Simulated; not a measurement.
# CuO2: one candidate structure, part 2 of 3

Where does CuO2 go from the start given, structure listed in a database for this formula (Cmcm, No. 63)?

DFT r2SCAN, scalar-relativistic, plane waves, PAW. Earlier steps stand in the parts before.

## 3. Rough relaxation on the coarse mesh

input.yaml

```yaml
crystal:
  lattice:
    - [1.412615, -5.210747, 0.0]
    - [1.412615, 5.210747, 0.0]
    - [0.0, 0.0, 4.343424]
  atoms:
    - { symbol: Cu, position: [0.832747, 0.167253, 0.25], spin: 0.23 }
    - { symbol: Cu, position: [0.167253, 0.832747, 0.75], spin: 0.23 }
    - { symbol: O, position: [0.448514, 0.551486, 0.25], spin: 0.52 }
    - { symbol: O, position: [0.551486, 0.448514, 0.75], spin: 0.52 }
    - { symbol: O, position: [0.21103, 0.78897, 0.25], spin: 0.31 }
    - { symbol: O, position: [0.78897, 0.21103, 0.75], spin: 0.31 }
basis:
  ecutwfc: 500
kpoints:
  mp_grid: { grid: [6, 6, 4] }
hamiltonian:
  xc: r2scan
scf:
  occupations: { method: gaussian, width: 0.1 }
  lower_state_search: "off"
output:
  forces: true
  stress: true
  eigenvalues: true
  populations: true
magnetization:
  spin_polarized: true
relax:
  adjacent_minimum: "off"
  f_tol: 0.04
  max_steps: 70
  cell: { stress_tol: 0.4 }
```

Launch:

```console
> dft run input.yaml --threads 1 --pin off --max-ram 3072MiB --backend cpu --events-out ev --progress --plain --runs-dir out
```

What it wrote:

```text
Warning: RAYON_NUM_THREADS=1 ignored (pool sized by the plan → 1); use --threads N
Engine: dft, aarch64-unknown-linux-gnu
Pseudopotentials: kind: paw
Pseudopotential: Cu, paw, valence charge 19, recommended cutoff 500 eV (meta_gga), Cu.paw
Pseudopotential: O, paw, valence charge 6, recommended cutoff 500 eV (meta_gga), O.paw
Functional definition: r2SCAN
  parameter k0 = 0.174
  parameter k1 = 0.065
  parameter a1 = 4.9479
  exchange = r2scan_x(k0 = k0, k1 = k1, a1 = a1)
  correlation = r2scan_c
Crystal: 6 atoms, lattice volume = 63.942 Å³
Basis set: ecut = 500 eV, 1605 PW (Γ), exchange–correlation on 160×160×128 points (64 copies of the dense FFT grid, shifted against one another)
Bands: 39, of which v1, the nominal top of the filled ones, is band 31 counted from 1 (30 counted from 0)
Symmetry: 8 space group operations
Space group: Cmcm (ITA 63), of the structure as read, at distance tolerance 4.0e-5 Å
Magnetic group: BNS 63.457 (UNI 555), of the structure as read, at distance tolerance 4.0e-5 Å
k-points: 39 of 144
Non-local potential: Cu, projectors of the file, l = 0: 3, l = 1: 2, l = 2: 3, l = 3: 1
Non-local potential: O, projectors of the file, l = 0: 2, l = 1: 2, l = 2: 1
PAW form: soft (Blöchl's): semilocal exchange-correlation on the pseudo side does not see the compensation charge
PAW frozen core: Cu, regenerated for the run's functional (the file was generated under x = pbe(κ = 0.804, μ = 0.2195149727645171), c = pbe(β = 0.06672455060314922))
PAW frozen core: O, regenerated for the run's functional (the file was generated under x = pbe(κ = 0.804, μ = 0.2195149727645171), c = pbe(β = 0.06672455060314922))
PAW one-centre angular grid: Cu, 590 points (default); XC on 160 Gauss nodes
PAW one-centre angular grid: O, 302 points (default); XC on 160 Gauss nodes
Initial density: superposition of atomic densities (chi_scale 0.1, normalization cell, long waves kept (reshape's long-wave potential 0.24 eV rms))
Starting moments: Σ|m| = 2.12 μB on 6 of 6 sites
Initial wavefunctions: pseudopotential atomic-orbital guess
Functional: x = r2scan, c = r2scan; τ floored in thin density (d = 2e-4 eV/Å³)
SCF iter   1: F=-15510.111468 eV  HF=-15526.865100 eV  |F-HF|=1.68e1  |Δ(HF+E_count)|=         —  Δρ=8.11e-2 (↑6.47e-2 ↓8.11e-2)  dr2=1.81e1  dr2_τ=1.66e-1  dr2_m=2.74e-1  M=0.942 μB ∫|m|=1.028 μB  β_m=0.30  ethr=3.10e-3  ⟨swp⟩=5.3  Hψ=11055  notcnv=0  defer=2
preconditioner: auto → Kerker (q_TF=auto, 2.714 Å⁻¹)  [metal: Δε(μ)=0.033 eV  Ē_g=13.980 eV  σ=0.100 eV  W_gap=0.18  n_scr=14 (ndim 8)  ℏωp=31.5 eV  f_vac=0.074  D(μ)=3.13/eV (n_scr^D=32)]
spin=Collinear: Kerker preconditioning applied to the charge; magnetization (m = ρ↑ − ρ↓) channel mixes plain (no charge-response kernel on spin).
SCF iter   2: F=-15522.913203 eV  HF=-15526.500036 eV  |F-HF|=3.59e0  |Δ(HF+E_count)|=   3.65e-1  Δρ=6.26e-2 (↑6.26e-2 ↓5.44e-2)  dr2=5.17e0  dr2_τ=2.46e-1  dr2_m=1.22e-1  M=1.059 μB ∫|m|=1.166 μB  β_m=0.30  ethr=3.10e-3  ⟨swp⟩=2.9  Hψ=6229  notcnv=0  defer=174  κ⁻¹=1.0e0(r=1)
SCF iter   3: F=-15526.821704 eV  HF=-15526.439025 eV  |F-HF|=3.83e-1  |Δ(HF+E_count)|=   6.10e-2  Δρ=2.65e-2 (↑2.65e-2 ↓2.06e-2)  dr2=3.67e-1  dr2_τ=2.80e-2  dr2_m=7.68e-2  M=1.314 μB ∫|m|=1.393 μB  β_m=0.30  ethr=3.10e-3  ⟨swp⟩=2.0  Hψ=5332  notcnv=0  defer=161  κ⁻¹=4.9e-3(r=2)
SCF iter   4: F=-15526.833726 eV  HF=-15526.777135 eV  |F-HF|=5.66e-2  |Δ(HF+E_count)|=   3.38e-1  Δρ=1.97e-2 (↑1.97e-2 ↓1.70e-2)  dr2=3.45e-1  dr2_τ=4.36e-3  dr2_m=5.36e-2  M=1.393 μB ∫|m|=1.477 μB  β_m=0.30  ethr=5.92e-4  ⟨swp⟩=2.7  Hψ=5057  notcnv=0  defer=162  κ⁻¹=1.5e-3(r=3)
SCF iter   5: F=-15526.809585 eV  HF=-15526.975769 eV  |F-HF|=1.66e-1  |Δ(HF+E_count)|=   1.99e-1  Δρ=1.37e-2 (↑1.13e-2 ↓1.37e-2)  dr2=2.45e-1  dr2_τ=2.11e-3  dr2_m=4.25e-2  M=1.453 μB ∫|m|=1.543 μB  β_m=0.30  ethr=5.57e-4  ⟨swp⟩=2.0  Hψ=5393  notcnv=0  defer=171  κ⁻¹=2.7e-5(r=4)
SCF iter   6: F=-15526.967531 eV  HF=-15526.938386 eV  |F-HF|=2.91e-2  |Δ(HF+E_count)|=   3.74e-2  Δρ=8.05e-3 (↑7.36e-3 ↓8.05e-3)  dr2=1.65e-2  dr2_τ=1.84e-3  dr2_m=2.89e-2  M=1.470 μB ∫|m|=1.569 μB  β_m=1.00  ethr=3.95e-4  ⟨swp⟩=2.0  Hψ=4059  notcnv=0  defer=182  κ⁻¹=5.8e-6(r=5)
SCF iter   7: F=-15526.942138 eV  HF=-15526.968326 eV  |F-HF|=2.62e-2  |Δ(HF+E_count)|=   2.99e-2  Δρ=8.33e-3 (↑7.54e-3 ↓8.33e-3)  dr2=8.77e-2  dr2_τ=1.68e-3  dr2_m=1.93e-2  M=1.678 μB ∫|m|=1.781 μB  β_m=1.00  ethr=2.66e-5  ⟨swp⟩=2.0  Hψ=5555  notcnv=0  defer=184  κ⁻¹=5.0e-6(r=6)
SCF iter   8: F=-15526.917928 eV  HF=-15526.990521 eV  |F-HF|=7.26e-2  |Δ(HF+E_count)|=   2.22e-2  Δρ=8.25e-3 (↑8.25e-3 ↓7.54e-3)  dr2=1.34e-1  dr2_τ=9.05e-4  dr2_m=1.09e-2  M=1.838 μB ∫|m|=1.946 μB  β_m=1.00  ethr=2.66e-5  ⟨swp⟩=2.0  Hψ=5336  notcnv=0  defer=184  κ⁻¹=3.9e-7(r=7)
SCF iter   9: F=-15526.808921 eV  HF=-15527.010779 eV  |F-HF|=2.02e-1  |Δ(HF+E_count)|=   2.03e-2  Δρ=1.04e-2 (↑1.04e-2 ↓9.97e-3)  dr2=2.84e-1  dr2_τ=1.15e-3  dr2_m=6.23e-3  M=1.956 μB ∫|m|=2.072 μB  β_m=1.00  ethr=2.66e-5  ⟨swp⟩=1.6  Hψ=4179  notcnv=0  defer=182  κ⁻¹=3.7e-7(r=8)
SCF iter  10: F=-15526.804182 eV  HF=-15527.031015 eV  |F-HF|=2.27e-1  |Δ(HF+E_count)|=   2.02e-2  Δρ=1.03e-2 (↑9.76e-3 ↓1.03e-2)  dr2=2.89e-1  dr2_τ=6.62e-4  dr2_m=1.52e-3  M=1.989 μB ∫|m|=2.120 μB  β_m=0.30  ethr=2.66e-5  ⟨swp⟩=2.0  Hψ=4960  notcnv=0  defer=182  κ⁻¹=4.1e-6(r=8)
SCF iter  11: F=-15526.941186 eV  HF=-15527.022703 eV  |F-HF|=8.15e-2  |Δ(HF+E_count)|=   8.31e-3  Δρ=6.66e-3 (↑6.66e-3 ↓5.13e-3)  dr2=1.04e-1  dr2_τ=3.93e-4  dr2_m=1.36e-3  M=1.987 μB ∫|m|=2.126 μB  β_m=1.00  ethr=2.66e-5  ⟨swp⟩=2.4  Hψ=4854  notcnv=0  defer=182  κ⁻¹=7.4e-5(r=8)
SCF iter  12: F=-15527.009063 eV  HF=-15527.020081 eV  |F-HF|=1.10e-2  |Δ(HF+E_count)|=   2.62e-3  Δρ=3.58e-3 (↑3.58e-3 ↓1.82e-3)  dr2=2.22e-2  dr2_τ=2.02e-4  dr2_m=9.91e-4  M=1.988 μB ∫|m|=2.138 μB  β_m=0.30  ethr=2.66e-5  ⟨swp⟩=1.5  Hψ=3878  notcnv=0  defer=181  κ⁻¹=1.2e-5(r=8)
SCF iter  13: F=-15527.003199 eV  HF=-15527.026321 eV  |F-HF|=2.31e-2  |Δ(HF+E_count)|=   6.24e-3  Δρ=3.99e-3 (↑3.99e-3 ↓2.74e-3)  dr2=3.16e-2  dr2_τ=1.30e-4  dr2_m=8.20e-4  M=1.995 μB ∫|m|=2.148 μB  β_m=0.30  ethr=2.66e-5  ⟨swp⟩=1.0  Hψ=3296  notcnv=0  defer=183  κ⁻¹=1.1e-5(r=8)
SCF iter  14: F=-15527.024999 eV  HF=-15527.026330 eV  |F-HF|=1.33e-3  |Δ(HF+E_count)|=   8.92e-6  Δρ=2.45e-3 (↑2.45e-3 ↓1.40e-3)  dr2=5.24e-3  dr2_τ=1.00e-4  dr2_m=1.31e-3  M=1.993 μB ∫|m|=2.150 μB  β_m=0.30  ethr=2.66e-5  ⟨swp⟩=1.0  Hψ=3160  notcnv=0  defer=183  κ⁻¹=7.8e-6(r=8)
SCF iter  15: F=-15527.029316 eV  HF=-15527.027585 eV  |F-HF|=1.73e-3  |Δ(HF+E_count)|=   1.26e-3  Δρ=1.68e-3 (↑1.68e-3 ↓1.49e-3)  dr2=3.76e-4  dr2_τ=4.31e-5  dr2_m=1.40e-3  M=1.994 μB ∫|m|=2.153 μB  β_m=0.30  ethr=8.45e-6  ⟨swp⟩=1.1  Hψ=3166  notcnv=0  defer=183  κ⁻¹=5.3e-6(r=8)
SCF iter  16: F=-15527.029871 eV  HF=-15527.028663 eV  |F-HF|=1.21e-3  |Δ(HF+E_count)|=   1.08e-3  Δρ=1.47e-3 (↑1.42e-3 ↓1.47e-3)  dr2=1.19e-4  dr2_τ=2.17e-5  dr2_m=1.20e-3  M=1.996 μB ∫|m|=2.157 μB  β_m=0.30  ethr=6.06e-7  ⟨swp⟩=2.2  Hψ=4505  notcnv=0  defer=183  κ⁻¹=1.2e-5(r=8)
SCF iter  17: F=-15527.030168 eV  HF=-15527.029365 eV  |F-HF|=8.02e-4  |Δ(HF+E_count)|=   7.02e-4  Δρ=1.32e-3 (↑1.32e-3 ↓1.17e-3)  dr2=3.02e-5  dr2_τ=1.74e-5  dr2_m=9.06e-4  M=1.998 μB ∫|m|=2.160 μB  β_m=0.30  ethr=1.91e-7  ⟨swp⟩=2.0  Hψ=4897  notcnv=0  defer=183  κ⁻¹=4.9e-6(r=8)
SCF iter  18: F=-15527.030290 eV  HF=-15527.029826 eV  |F-HF|=4.63e-4  |Δ(HF+E_count)|=   4.61e-4  Δρ=1.39e-3 (↑9.62e-4 ↓1.39e-3)  dr2=1.66e-4  dr2_τ=1.66e-5  dr2_m=8.07e-4  M=1.998 μB ∫|m|=2.162 μB  β_m=0.30  ethr=4.86e-8  ⟨swp⟩=2.0  Hψ=4668  notcnv=0  defer=183  κ⁻¹=2.5e-6(r=8)
SCF iter  19: F=-15527.030441 eV  HF=-15527.030137 eV  |F-HF|=3.04e-4  |Δ(HF+E_count)|=   3.10e-4  Δρ=1.20e-3 (↑8.37e-4 ↓1.20e-3)  dr2=1.21e-4  dr2_τ=1.15e-5  dr2_m=6.05e-4  M=1.999 μB ∫|m|=2.164 μB  β_m=1.20  ethr=4.86e-8  ⟨swp⟩=2.0  Hψ=4654  notcnv=0  defer=183
Mixer restart at iter 19: flushing history
spin-set hold released at iteration 19 (site moments' squared step at or under half its running peak, from the soft ceiling on): the magnetisation degrees of freedom join the quasi-Newton model from the next iteration; the mixer history was flushed
SCF iter  20: F=-15527.030506 eV  HF=-15527.030251 eV  |F-HF|=2.54e-4  |Δ(HF+E_count)|=   1.14e-4  Δρ=6.26e-4 (↑2.08e-4 ↓6.26e-4)  dr2=3.15e-4  dr2_τ=1.23e-5  dr2_m=7.18e-5  M=2.000 μB ∫|m|=2.167 μB  β_m=1.20  ethr=4.86e-8  ⟨swp⟩=2.3  Hψ=5306  notcnv=0  defer=183  κ⁻¹=1.0e0(r=1)
SCF iter  21: F=-15527.030694 eV  HF=-15527.030422 eV  |F-HF|=2.72e-4  |Δ(HF+E_count)|=   1.71e-4  Δρ=3.60e-4 (↑2.32e-4 ↓3.60e-4)  dr2=1.56e-4  dr2_τ=2.57e-6  dr2_m=1.76e-5  M=2.000 μB ∫|m|=2.168 μB  β_m=1.20  ethr=4.86e-8  ⟨swp⟩=2.0  Hψ=4649  notcnv=0  defer=183  κ⁻¹=1.8e-1(r=2)
SCF iter  22: F=-15527.030815 eV  HF=-15527.030673 eV  |F-HF|=1.41e-4  |Δ(HF+E_count)|=   2.51e-4  Δρ=2.01e-4 (↑1.91e-4 ↓2.01e-4)  dr2=7.04e-5  dr2_τ=4.46e-7  dr2_m=3.23e-6  M=2.001 μB ∫|m|=2.169 μB  β_m=1.20  ethr=4.86e-8  ⟨swp⟩=2.0  Hψ=5282  notcnv=0  defer=185  κ⁻¹=1.5e-2(r=3)
SCF iter  23: F=-15527.030865 eV  HF=-15527.030868 eV  |F-HF|=3.20e-6  |Δ(HF+E_count)|=   1.95e-4  Δρ=1.13e-4 (↑9.64e-5 ↓1.13e-4)  dr2=3.75e-5  dr2_τ=3.31e-7  dr2_m=1.74e-6  M=2.001 μB ∫|m|=2.170 μB  β_m=1.20  ethr=4.86e-8  ⟨swp⟩=2.0  Hψ=5281  notcnv=0  defer=185  κ⁻¹=1.2e-2(r=4)
SCF iter  24: F=-15527.030877 eV  HF=-15527.030862 eV  |F-HF|=1.49e-5  |Δ(HF+E_count)|=   6.34e-6  Δρ=5.73e-5 (↑5.45e-5 ↓5.73e-5)  dr2=1.36e-5  dr2_τ=1.03e-7  dr2_m=6.12e-8  M=2.001 μB ∫|m|=2.171 μB  β_m=1.20  ethr=4.86e-8  ⟨swp⟩=2.0  Hψ=5293  notcnv=0  defer=187  κ⁻¹=2.8e-3(r=5)
SCF iter  25: F=-15527.030883 eV  HF=-15527.030864 eV  |F-HF|=1.88e-5  |Δ(HF+E_count)|=   2.51e-6  Δρ=9.29e-5 (↑5.86e-5 ↓9.29e-5)  dr2=6.20e-6  dr2_τ=9.42e-8  dr2_m=3.71e-7  M=2.001 μB ∫|m|=2.171 μB  β_m=1.20  ethr=2.19e-8  ⟨swp⟩=1.6  Hψ=3525  notcnv=0  defer=187  κ⁻¹=1.9e-3(r=6)
SCF iter  26: F=-15527.030887 eV  HF=-15527.030878 eV  |F-HF|=9.03e-6  |Δ(HF+E_count)|=   1.40e-5  Δρ=4.10e-5 (↑2.20e-5 ↓4.10e-5)  dr2=1.63e-6  dr2_τ=3.15e-8  dr2_m=3.62e-7  M=2.001 μB ∫|m|=2.169 μB  β_m=1.20  ethr=1.00e-8  ⟨swp⟩=2.7  Hψ=5524  notcnv=0  defer=187  κ⁻¹=1.2e-3(r=7)
SCF iter  27: F=-15527.030888 eV  HF=-15527.030877 eV  |F-HF|=1.09e-5  |Δ(HF+E_count)|=   1.69e-6  Δρ=3.67e-5 (↑1.59e-5 ↓3.67e-5)  dr2=1.12e-6  dr2_τ=1.59e-8  dr2_m=1.64e-7  M=2.001 μB ∫|m|=2.169 μB  β_m=1.20  ethr=2.62e-9  ⟨swp⟩=1.1  Hψ=2979  notcnv=0  defer=187  κ⁻¹=1.4e-4(r=8)
SCF iter  28: F=-15527.030890 eV  HF=-15527.030887 eV  |F-HF|=3.13e-6  |Δ(HF+E_count)|=   1.01e-5  Δρ=2.95e-5 (↑1.07e-5 ↓2.95e-5)  dr2=6.58e-7  dr2_τ=8.48e-9  dr2_m=8.94e-8  M=2.001 μB ∫|m|=2.170 μB  β_m=1.20  ethr=1.81e-9  ⟨swp⟩=2.0  Hψ=5265  notcnv=0  defer=187  κ⁻¹=1.3e-4(r=8)
SCF iter  29: F=-15527.030891 eV  HF=-15527.030891 eV  |F-HF|=1.85e-8  |Δ(HF+E_count)|=   4.36e-6  Δρ=6.63e-6 (↑6.15e-6 ↓6.63e-6)  dr2=8.16e-8  dr2_τ=8.14e-10  dr2_m=4.61e-10  M=2.001 μB ∫|m|=2.170 μB  ethr=1.61e-10  ⟨swp⟩=8.5  Hψ=14665  notcnv=0
SCF 1 converged in 29 iterations: F = -15527.030891 eV  dr2 = 8.16e-8
relax step   1: F+E_penalty+E_count = -15527.03089106 eV  Δ(F+E_penalty+E_count) = +0.000e0 eV  max|allowed force component| = 7.202e-1 eV/Å  Δτ_max = 0.0000 Å  P = -7.519 GPa  Ω = 63.942 Å³  (29 SCF iters, dr2 threshold 1.00e-7 eV, accepted)
[... 20 lines left out ...]
relax step   2: F+E_penalty+E_count = -15527.09757009 eV  Δ(F+E_penalty+E_count) = -6.668e-2 eV  max|allowed force component| = 4.843e-1 eV/Å  Δτ_max = 0.0411 Å  P = -3.978 GPa  Ω = 61.933 Å³  energy of the carried Pulay correction = +1.605e-3 eV  (11 SCF iters, dr2 threshold 6.00e-7 eV, accepted)
[... 18 lines left out ...]
relax step   3: F+E_penalty+E_count = -15527.13564425 eV  Δ(F+E_penalty+E_count) = -3.807e-2 eV  max|allowed force component| = 4.951e-2 eV/Å  Δτ_max = 0.0245 Å  P = +0.637 GPa  Ω = 60.998 Å³  energy of the carried Pulay correction = +2.369e-3 eV  (12 SCF iters, dr2 threshold 6.00e-7 eV, accepted)
[... 17 lines left out ...]
relax step   4: F+E_penalty+E_count = -15527.14358971 eV  Δ(F+E_penalty+E_count) = -7.945e-3 eV  max|allowed force component| = 7.852e-2 eV/Å  Δτ_max = 0.0194 Å  P = +0.470 GPa  Ω = 61.836 Å³  energy of the carried Pulay correction = +1.683e-3 eV  (10 SCF iters, dr2 threshold 6.00e-7 eV, accepted)
[... 13 lines left out ...]
relax step   5: F+E_penalty+E_count = -15527.14392045 eV  Δ(F+E_penalty+E_count) = -3.307e-4 eV  max|allowed force component| = 6.988e-3 eV/Å  Δτ_max = 0.0026 Å  P = +0.025 GPa  Ω = 62.071 Å³  energy of the carried Pulay correction = +1.493e-3 eV  (8 SCF iters, dr2 threshold 6.00e-7 eV, accepted)
[... 14 lines left out ...]
relax step   6: F+E_penalty+E_count = -15527.14227695 eV  Δ(F+E_penalty+E_count) = +1.643e-3 eV  max|allowed force component| = 7.203e-3 eV/Å  Δτ_max = 0.0000 Å  P = +0.035 GPa  Ω = 62.071 Å³  stress off target by 5.32e-2 GPa  SCF on the basis re-selected at this cell (its energy is not comparable with the rows above)  (8 SCF iters)
basis re-selected at this cell: Δ(F+E_penalty+E_count) = +1.643e-3 eV, ΔP = +0.011 GPa vs the last step (what re-selecting the basis moved, of the pressure what is left beyond the Pulay correction that the steps carried, after the strain that the cell walked since its last selection, with what the two solves' SCF thresholds leave and, on support functions, any second-order correction that the steps lacked; it is no measure of the basis error at this ecutwfc). The dense FFT grid was sized anew with the basis: this SCF ran on 40×40×36 points, the steps before it on 40×40×32, so part of this shift can come from that change (see relax.cell in the input reference). This SCF's stress stands 5.32e-2 GPa from its target on what of the cell is left free (relax.cell.stress_tol is 4.00e-1 GPa) and its largest allowed force component is 7.20e-3 eV/Å (relax.f_tol is 4.00e-2 eV/Å): within both
SCF converged after 8 iterations
Stability not checked: this state was not tested for a lower state beside it, because the mixer in use, unlike msr1, does not test its closes by its own steps (another_mixer; see scf.mixing.algorithm and scf.lower_state_search)
Magnetization: 2.0000 μB (32.0000 up, 30.0000 down)
Absolute magnetization: 2.1631 μB (∫|ρ↑−ρ↓|, with the PAW one-centre terms)
Spin contamination: 0.0219 ħ² per cell (⟨S²⟩ above its minimum at these occupations)
Per-site moments (μB) at R_I (Å): [(0.206893173790066, 0.7500446038280558), (0.20689317379006597, 0.7500446038280558), (0.45348043526067083, 0.7500446038280558), (0.45348043526067117, 0.7500446038280558), (0.28710251849699175, 0.7604245376798742), (0.2871025184969914, 0.7604245376798742)]
Free energy (F): -15527.142277 eV
Harris-Foulkes:  -15527.142277 eV  (|F-HF|=1.57e-9)
Internal energy: -15527.133408 eV  (E = F + TS)
E sigma→0 (E₀):  -15527.137842 eV
Entropy (-TS):   -0.008869 eV (-1.478 meV/atom)
Fermi energy:    7.478798 eV
--- Per-component energies (eV) ---
  E_band       = -1170.881754
  E_kinetic    = 1282.479460
  E_local      = -12103.800176  (includes V_loc(G=0)·N_el)
  E_nonlocal   = 950.229058
  E_hartree    = 5192.186561
  E_xc         = -457.449991
  E_vxc        = -666.705219  (∫ρ·V_xc dr)
  E_paw        = -3959.596880  (= ΣΔE_a)
  E_vpaw       = -1062.309289  (= ΣTr[D̂ρ^β])
  E_aug_tail   = 0.004115  (compensation charges beyond the density's cutoff)
  E_vtau       = 44.845627  (kinetic-family band-sum trace: ∫τ·v_τ [+ j·A + Jᵃ·Aᵃ] dr)
  E_ewald      = -6430.455576
  E_core_change = -0.729980  (= ΣΔE_core)
  E_smearing   = -0.008869  (= −TS)
  E_closure    = -0.000000  (closes the sum)
  Σ components = -15527.142277   (vs F -15527.142277, Δ=0.00e0)
--- Forces (eV/Å), atoms counted from 1 ---
  atom   1  Cu     0.00000000    -0.00484169     0.00000000
  atom   2  Cu    -0.00000000     0.00484169    -0.00000000
  atom   3  O      0.00000000    -0.00082504     0.00000000
  atom   4  O     -0.00000000     0.00082504    -0.00000000
  atom   5  O     -0.00000000     0.00720348    -0.00000000
  atom   6  O      0.00000000    -0.00720348     0.00000000
  max |Σ_I F_I| component: 8.67e-19 eV/Å
--- Stress (GPa, compression-positive) ---
        0.033518       0.000000       0.000000
        0.000000       0.019109       0.000000
        0.000000       0.000000       0.053155
  P = ⅓ Tr σ = 0.0353 GPa (0.353 kbar)
--- Band table (eV; the first three rows and the last of 78) ---
  k-point 0 ↑: bands = ["-110.2584", "-110.2582", "-66.2908", "-66.2899", "-66.1845", "-66.1824", "-65.5938", "-65.5906", "-13.2980", "-11.9387", "-11.7159", "-10.9137", "0.6226", "0.8630", "1.0164", "1.3497", "1.4562", "2.1467", "3.5747", "3.8217", "4.1101", "4.2630", "4.4670", "4.8313", "5.0253", "5.5105", "5.8160", "5.8682", "5.9514", "6.3268", "6.3985", "6.4859", "8.8355", "9.0370", "14.3151", "18.8522", "19.2077", "19.5648", "20.4363"]
[... 3 lines left out ...]
--- Relaxed structure (5 steps of the walk, 5 accepted, 1 SCFs on fresh bases) ---
  F+E_penalty+E_count = -15527.14227695 eV   max|allowed force component| = 7.203e-3 eV/Å   (the final SCF, on the basis selected at the relaxed cell)
  cell:  # Å, volume = 62.0708 Å³
    - [1.3726848497529172, -5.10785195476348, 1.8781999338306765e-19]
    - [1.3726848497529172, 5.10785195476348, -1.8781999338306452e-19]
    - [4.798330075289645e-33, -1.5655756591902198e-19, 4.426371989858944]
  atoms:
    - { symbol: Cu, position: [0.8372431303669841, 0.162756869633016, 0.25000000000000006] }
    - { symbol: Cu, position: [0.162756869633016, 0.8372431303669841, 0.7500000000000001] }
    - { symbol: O, position: [0.45396936226614115, 0.5460306377338588, 0.25000000000000006] }
    - { symbol: O, position: [0.5460306377338588, 0.45396936226614115, 0.7500000000000001] }
    - { symbol: O, position: [0.21679424323832486, 0.7832057567616751, 0.25000000000000006] }
    - { symbol: O, position: [0.7832057567616751, 0.21679424323832486, 0.7500000000000001] }
--- Löwdin populations: 6 sites ---
  site symbol       q [e]    m [muB]
     0     Cu     17.5601     0.1462
     1     Cu     17.5601     0.1462
     2      O      6.5403     0.5295
     3      O      6.5403     0.5295
     4      O      6.7316     0.3325
     5      O      6.7316     0.3325
  spilling = 0.005418 (of n_electrons = 62.000000)
```

Run time: 6.9 min. Hardware: 1 thread of Arm Neoverse N1, shared host; peak memory 0.74 GiB.

Step by step:

```
step  energy from step 1 (eV/cell)  largest force component (eV/Å)  pressure (GPa)  volume (Å³)
   1                        0.0000                          0.7202           -7.52        63.94
   2                       -0.0667                          0.4843           -3.98        61.93
   3                       -0.1048                          0.0495            0.64        61.00
   4                       -0.1127                          0.0785            0.47        61.84
   5                       -0.1130                          0.0070            0.02        62.07
   6                       -0.1114                          0.0072            0.04        62.07
```

Step 1 is the start. Step 6 repeats the geometry before it on a plane-wave basis chosen anew for that cell, so its energy need not be comparable with the rows above.

Lengths and angles in the start's conventional setting:

|  | before | after | change |
| --- | --- | --- | --- |
| a (Å) | 2.825 | 2.745 | -2.8 % |
| b (Å) | 10.421 | 10.216 | -2.0 % |
| c (Å) | 4.343 | 4.426 | +1.9 % |
| volume (Å³/atom) | 10.66 | 10.35 | -2.9 % |
| shortest distance (Å) | 1.858 | 1.818 | -2.1 % |
| space group (0.01 Å) | Cmcm | Cmcm | same |

Forces and stress were held to the start's 8 operations: a distortion of lower symmetry was not tested.

Per atom:

```tsv
atom	moment in the atom's sphere (μB)	Löwdin electrons
Cu1	0.21	17.56
Cu2	0.21	17.56
O3	0.45	6.54
O4	0.45	6.54
O5	0.29	6.73
O6	0.29	6.73
```

The Löwdin counts miss 0.34 of the 62 electrons, which the atomic orbitals do not span, so they are no charges.

(Part 2 of 3 ends here.)
